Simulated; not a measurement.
# H7InOSi: trial inputs and their diagnosis

Aim: try 3 inputs for H7InOSi as typed, read how each ends, and find what has to change.

Program: an electronic-structure code, Gaussian basis. Level of theory: the settings change from run to run. These are calculated values, not measurements.

## 1. The geometry

The geometry comes from an earlier relaxation with PBE0-D4 in a triple-zeta def2 set; it is a stationary point, not always the lowest conformer. In takes a core potential in def2 sets; no spin-orbit term is included.

10 atoms, charge 0, spin multiplicity 1.

Atoms are counted from 1 here; the program's logs count them from 0.

Bond lengths: Si1–O2 1.677 Å, Si1–H4 1.476 Å, Si1–H5 1.484 Å, Si1–H6 1.482 Å, O2–In3 2.436 Å, O2–H7 0.960 Å, In3–H8 1.726 Å, In3–H9 1.735 Å, In3–H10 1.734 Å. Angles: O2–Si1–H4 105.1°, O2–Si1–H5 108.4°, O2–Si1–H6 110.5°, H4–Si1–H5 111.6°, H4–Si1–H6 111.5°, H5–Si1–H6 109.7°, Si1–O2–In3 122.2°, Si1–O2–H7 117.7°, In3–O2–H7 109.8°, O2–In3–H8 98.7°, O2–In3–H9 91.6°, O2–In3–H10 91.5°, H8–In3–H9 119.6°, H8–In3–H10 120.0°, H9–In3–H10 119.0°.

Geometry (Å):

```xyz
10

Si   -1.2290    0.8676   -0.6590
O     0.3374    0.2691   -0.7026
In    1.1995   -1.2329    1.0101
H    -2.0848   -0.3120   -0.4252
H    -1.5240    1.5052   -1.9666
H    -1.3732    1.8664    0.4264
H     1.0335    0.8627   -0.9948
H     1.1382   -2.7094    0.1179
H    -0.0983   -0.8265    2.0869
H     2.6836   -0.3415    1.1100
```

## 2. Try 1

The input, in.yaml:

```yaml
crystal:
  periodic: [false, false, false]
  atoms:
    - {symbol: Si, position_ang: [-1.090015, 0.492423, -0.661024]}
    - {symbol: O, position_ang: [0.461742, 0.290350, -0.662811]}
    - {symbol: In, position_ang: [1.167807, -1.270825, 1.179880]}
    - {symbol: H, position_ang: [-2.055846, -0.517871, -0.557502]}
    - {symbol: H, position_ang: [-1.247576, 1.559700, -1.849755]}
    - {symbol: H, position_ang: [-1.412253, 1.786806, 0.218997]}
    - {symbol: H, position_ang: [1.219908, 0.977858, -1.037548]}
    - {symbol: H, position_ang: [1.077044, -3.032694, 0.049312]}
    - {symbol: H, position_ang: [-0.214188, -1.078332, 2.222946]}
    - {symbol: H, position_ang: [2.645237, -0.480565, 1.309313]}
basis:
  gaussian: {orbitals: def2-SVPD}
magnetization: {spin_polarized: true, initial_magnetization: 0}
hamiltonian: {xc: {name: r2SCANh}, dispersion: d4}
relax: {f_tol: 0.0001, max_steps: 2}
output: {forces: true}
```

The run is started by

```sh
$ dft run in.yaml --threads 4 --pin off --events-out ev --progress --plain --max-ram 10444MiB
```

The program printed:

```text
Functional definition: r2SCANh
  name "r2SCANh"
  cite "Bursch, Neugebauer, Ehlert & Grimme, J. Chem. Phys. 156, 134105 (2022) doi:10.1063/5.0086040"
  cite "Furness, Kaplan, Ning, Perdew & Sun, J. Phys. Chem. Lett. 11, 8208 (2020) doi:10.1021/acs.jpclett.0c02405"
  cite "Furness, Kaplan, Ning, Perdew & Sun, J. Phys. Chem. Lett. 11, 9248 (2020) doi:10.1021/acs.jpclett.0c03077"
  parent r2scan
  parameter a = 0.1
  parameter k0 = 0.174
  parameter k1 = 0.065
  parameter a1 = 4.9479
  exchange = (1 - a)*r2scan_x(k0 = k0, k1 = k1, a1 = a1) + a*exact_x
  correlation = r2scan_c
1495 factors; integrals over basis functions are off by at most 3.1e-4 eV
mean field evaluation 1: about -15201.5223 eV, gradient 3.4e1 eV
mean field evaluation 2: about -15192.2798 eV, gradient 6.0e1 eV
mean field evaluation 4: about -15205.7869 eV, gradient 1.8e0 eV
mean field evaluation 8: about -15205.8105 eV, gradient 4.3e-2 eV
mean field evaluation 16: about -15205.8105 eV, gradient 3.3e-5 eV
mean field -15205.81048431 eV, -558.8032284298 hartree, gradient 3.3e-5 eV, S^2 0.000000; 0 other end points of the search recorded, 0 dependent functions left out
the calculation of the forces begins
reference -15205.81050579 eV, -558.8032292193 hartree; 25, 25 occupied and 110, 110 virtual orbitals, 1495 factors
relax step   1: F+E_penalty+E_count = -15205.86044851 eV  Δ(F+E_penalty+E_count) = +0.000e0 eV  max|allowed force component| = 7.699e0 eV/Å  Δτ_max = 0.0000 Å  (30 SCF iters, accepted)
these checks for a lower state are left out or cut short: starts, cluster_reference, orbital_swaps, neighbouring_geometries, increment
1495 factors; integrals over basis functions are off by at most 3.4e-4 eV
mean field -15207.64872436 eV, -558.8707825056 hartree, gradient 3.7e-5 eV, S^2 0.000000; 0 other end points of the search recorded, 0 dependent functions left out
the calculation of the forces begins
reference -15207.64874538 eV, -558.8707832781 hartree; 25, 25 occupied and 110, 110 virtual orbitals, 1495 factors
relax step   2: F+E_penalty+E_count = -15207.69727972 eV  Δ(F+E_penalty+E_count) = -1.837e0 eV  max|allowed force component| = 3.545e0 eV/Å  Δτ_max = 0.1999 Å  (29 SCF iters, accepted)
Error: geometry relaxation did not converge after 2 steps: max|allowed force component| = 3.54e0 eV/Å (threshold 1.0e-4). Raise `relax.max_steps` over both its present limit and 2, loosen `relax.f_tol`, or start from a geometry closer to equilibrium. Where this run's directory can be resumed (`checkpoint.write`), a resume goes on for up to `relax.max_steps` more
```

Run time: 10 s. Hardware: 4 threads of Arm Neoverse V2, shared host; peak memory 0.58 GiB.

What is wrong: The run did not converge. The relaxation is allowed too few steps for its threshold. The start was also shaken off the relaxed geometry, so there is far to go. Its coordinates are also moved off the relaxed structure. Cure: raise relax.max_steps.

## 3. Try 2

The input, in.yaml:

```yaml
crystal:
  periodic: [false, false, false]
  atoms:
    - {symbol: Si, position_ang: [-0.678386, 0.478918, -0.424385]}
    - {symbol: O, position_ang: [0.217299, 0.148559, -0.387851]}
    - {symbol: In, position_ang: [0.662126, -0.793962, 0.650510]}
    - {symbol: H, position_ang: [-1.150791, -0.200922, -0.273802]}
    - {symbol: H, position_ang: [-0.981464, 0.969320, -1.266464]}
    - {symbol: H, position_ang: [-0.884309, 1.201962, 0.235387]}
    - {symbol: H, position_ang: [0.665556, 0.476206, -0.549140]}
    - {symbol: H, position_ang: [0.732996, -1.744838, 0.065076]}
    - {symbol: H, position_ang: [-0.054265, -0.456211, 1.151942]}
    - {symbol: H, position_ang: [1.481351, -0.219917, 0.714821]}
basis:
  gaussian: {orbitals: def2-mTZVPP}
hamiltonian: {xc: {name: B2PLYP}}
output: {forces: true}
```

The command is unchanged.

The program printed:

```text
Functional definition: B2PLYP
  name "B2PLYP"
  cite "Grimme, J. Chem. Phys. 124, 034108 (2006) doi:10.1063/1.2148954"
  cite "Becke, Phys. Rev. A 38, 3098 (1988) doi:10.1103/PhysRevA.38.3098"
  cite "Lee, Yang & Parr, Phys. Rev. B 37, 785 (1988) doi:10.1103/PhysRevB.37.785"
  parameter a = 0.53
  parameter c = 0.27
  exchange = (1 - a)*b88_x + a*exact_x
  correlation = (1 - c)*lyp_c + c*(mp2_os + mp2_ss)
1229 factors; integrals over basis functions are off by at most 4.0e-4 eV
mean field evaluation 1: about -15069.3495 eV, gradient 9.4e1 eV
mean field evaluation 2: about -15069.6325 eV, gradient 9.3e1 eV
mean field evaluation 4: about -15079.8406 eV, gradient 5.5e0 eV
mean field evaluation 8: about -15079.9041 eV, gradient 4.2e-1 eV
mean field evaluation 16: about -15079.9045 eV, gradient 4.2e-5 eV
mean field -15079.90445262 eV, -554.1762671073 hartree, gradient 9.6e-6 eV, S^2 0.000000; 0 other end points of the search recorded, 0 dependent functions left out
10 core orbitals not correlated: weight in the atoms' cores, before any rotation towards them, 0.993 or more for the frozen orbitals, at most 0.003 for the correlated occupied ones
reference -15079.90462210 eV, -554.1762733359 hartree; 15, 15 occupied and 97, 97 virtual orbitals, 1229 factors
second order -17.18582188 eV of doubles, -0.00000000 eV of singles
the calculation of the forces begins
Total energy: -15084.54479401 eV, -554.3467965083 hartree
Atom 0 at    -0.678386     0.478918    -0.424385 Å, force  -149.965991    85.852600   -16.836247 eV/Å
Atom 1 at     0.217299     0.148559    -0.387851 Å, force   107.671678   -84.342227    -5.735701 eV/Å
Atom 2 at     0.662126    -0.793962     0.650510 Å, force    26.109723   -60.743457    14.266922 eV/Å
Atom 3 at    -1.150791    -0.200922    -0.273802 Å, force   -37.759732   -47.707438     9.733933 eV/Å
Atom 4 at    -0.981464     0.969320    -1.266464 Å, force    -7.678837    12.496681   -22.830344 eV/Å
Atom 5 at    -0.884309     1.201962     0.235387 Å, force    -6.475666    21.319874    19.774275 eV/Å
Atom 6 at     0.665556     0.476206    -0.549140 Å, force    73.565491    49.608691   -26.041147 eV/Å
Atom 7 at     0.732996    -1.744838     0.065076 Å, force     2.061955   -27.648250   -16.140978 eV/Å
Atom 8 at    -0.054265    -0.456211     1.151942 Å, force   -51.258027    22.486473    38.889075 eV/Å
Atom 9 at     1.481351    -0.219917     0.714821 Å, force    43.729405    28.677054     4.920212 eV/Å
Dipole moment:     0.068339     0.363213    -0.501230 e Å
```

Run time: 4.4 s. Hardware: 4 threads of Arm Neoverse V2, shared host; peak memory 0.47 GiB.

Diagnosis: The run converged, but a converged run isn't a right one. The geometry is squeezed well below its size. The shortest distance is 0.58 Å (O2–H7), against 0.96 Å in the relaxed molecule. Its coordinates are also moved off the relaxed structure. Its energy is no property of the relaxed molecule. Fix: use the relaxed coordinates.

## 4. Try 3

The input, in.yaml:

```yaml
crystal:
  periodic: [false, false, false]
  atoms:
    - {symbol: Si, position_ang: [-0.860272, 0.520563, -0.461289]}
    - {symbol: O, position_ang: [0.236194, 0.161477, -0.491840]}
    - {symbol: In, position_ang: [0.839652, -0.863003, 0.606065]}
    - {symbol: H, position_ang: [-1.459336, -0.187194, -0.255095]}
    - {symbol: H, position_ang: [-1.066808, 0.903093, -1.179936]}
    - {symbol: H, position_ang: [-0.823891, 1.306480, 0.255856]}
    - {symbol: H, position_ang: [0.723431, 0.603885, -0.696373]}
    - {symbol: H, position_ang: [0.796735, -1.625625, 0.070734]}
    - {symbol: H, position_ang: [-0.068815, -0.495882, 1.460797]}
    - {symbol: H, position_ang: [1.610164, -0.239040, 0.665982]}
basis:
  gaussian: {orbitals: def2-TZVPP}
hamiltonian: {xc: {name: wPBEh}, pseudopotentials: {relativity: scalar}}
```

The command is unchanged.

The program printed:

```text
Functional definition: wPBEh
  name "wPBEh"
  cite "Heyd, Scuseria & Ernzerhof, J. Chem. Phys. 118, 8207 (2003) doi:10.1063/1.1564060"
  cite "Krukau, Vydrov, Izmaylov & Scuseria, J. Chem. Phys. 125, 224106 (2006) doi:10.1063/1.2404663"
  cite "Heyd & Scuseria, J. Chem. Phys. 120, 7274 (2004) doi:10.1063/1.1668634"
  cite "Ernzerhof & Perdew, J. Chem. Phys. 109, 3313 (1998) doi:10.1063/1.476928"
  cite "Perdew, Burke & Ernzerhof, Phys. Rev. Lett. 77, 3865 (1996) doi:10.1103/PhysRevLett.77.3865"
  parent pbe
  parameter a = 0.25
  parameter omega = 0.11/bohr
  exchange = wpbe_x - a*pbe_x_sr(omega) + a*exact_x_sr(omega)
  correlation = pbe_c
1336 factors; their error is unknown
94 factors; integrals over basis functions are off by at most 3.9e-7 eV
mean field evaluation 1: about -15142.8439 eV, gradient 8.6e1 eV
mean field evaluation 2: about -15137.4508 eV, gradient 1.0e2 eV
mean field evaluation 4: about -15153.3080 eV, gradient 4.2e0 eV
mean field evaluation 8: about -15153.3976 eV, gradient 2.9e-1 eV
mean field evaluation 16: about -15153.3977 eV, gradient 3.3e-5 eV
mean field -15153.39766406 eV, -556.8770928124 hartree, gradient 3.3e-5 eV, S^2 0.000000; 0 other end points of the search recorded, 0 dependent functions left out
reference -15153.39771882 eV, -556.8770948249 hartree; 25, 25 occupied and 196, 196 virtual orbitals, 1336 factors
Total energy: -15153.39771882 eV, -556.8770948249 hartree
Relativity: scalar
```

Wall time 2.3 s (4 threads of Arm Neoverse V2, shared host); peak memory 0.46 GiB.

Diagnosis: The run converged, but a converged run isn't a right one. The geometry is squeezed well below its size. The shortest distance is 0.69 Å (O2–H7), against 0.96 Å in the relaxed molecule. Its energy is no property of the relaxed molecule. Fix: use the relaxed coordinates.

## 5. How the tries ended

```
try               level          ended                                                      cause   time
  1   r2SCANh/def2-SVPD  not converged  the relaxation is allowed too few steps for its threshold   10 s
  2  B2PLYP/def2-mTZVPP      converged               the geometry is squeezed well below its size  4.4 s
  3    wPBEh/def2-TZVPP      converged               the geometry is squeezed well below its size  2.3 s
```

**Reading.** 1 not converged, 2 converged. The dangerous case is the input that converges on a wrong geometry, charge, spin, basis or grid: often only a look at the input shows it.
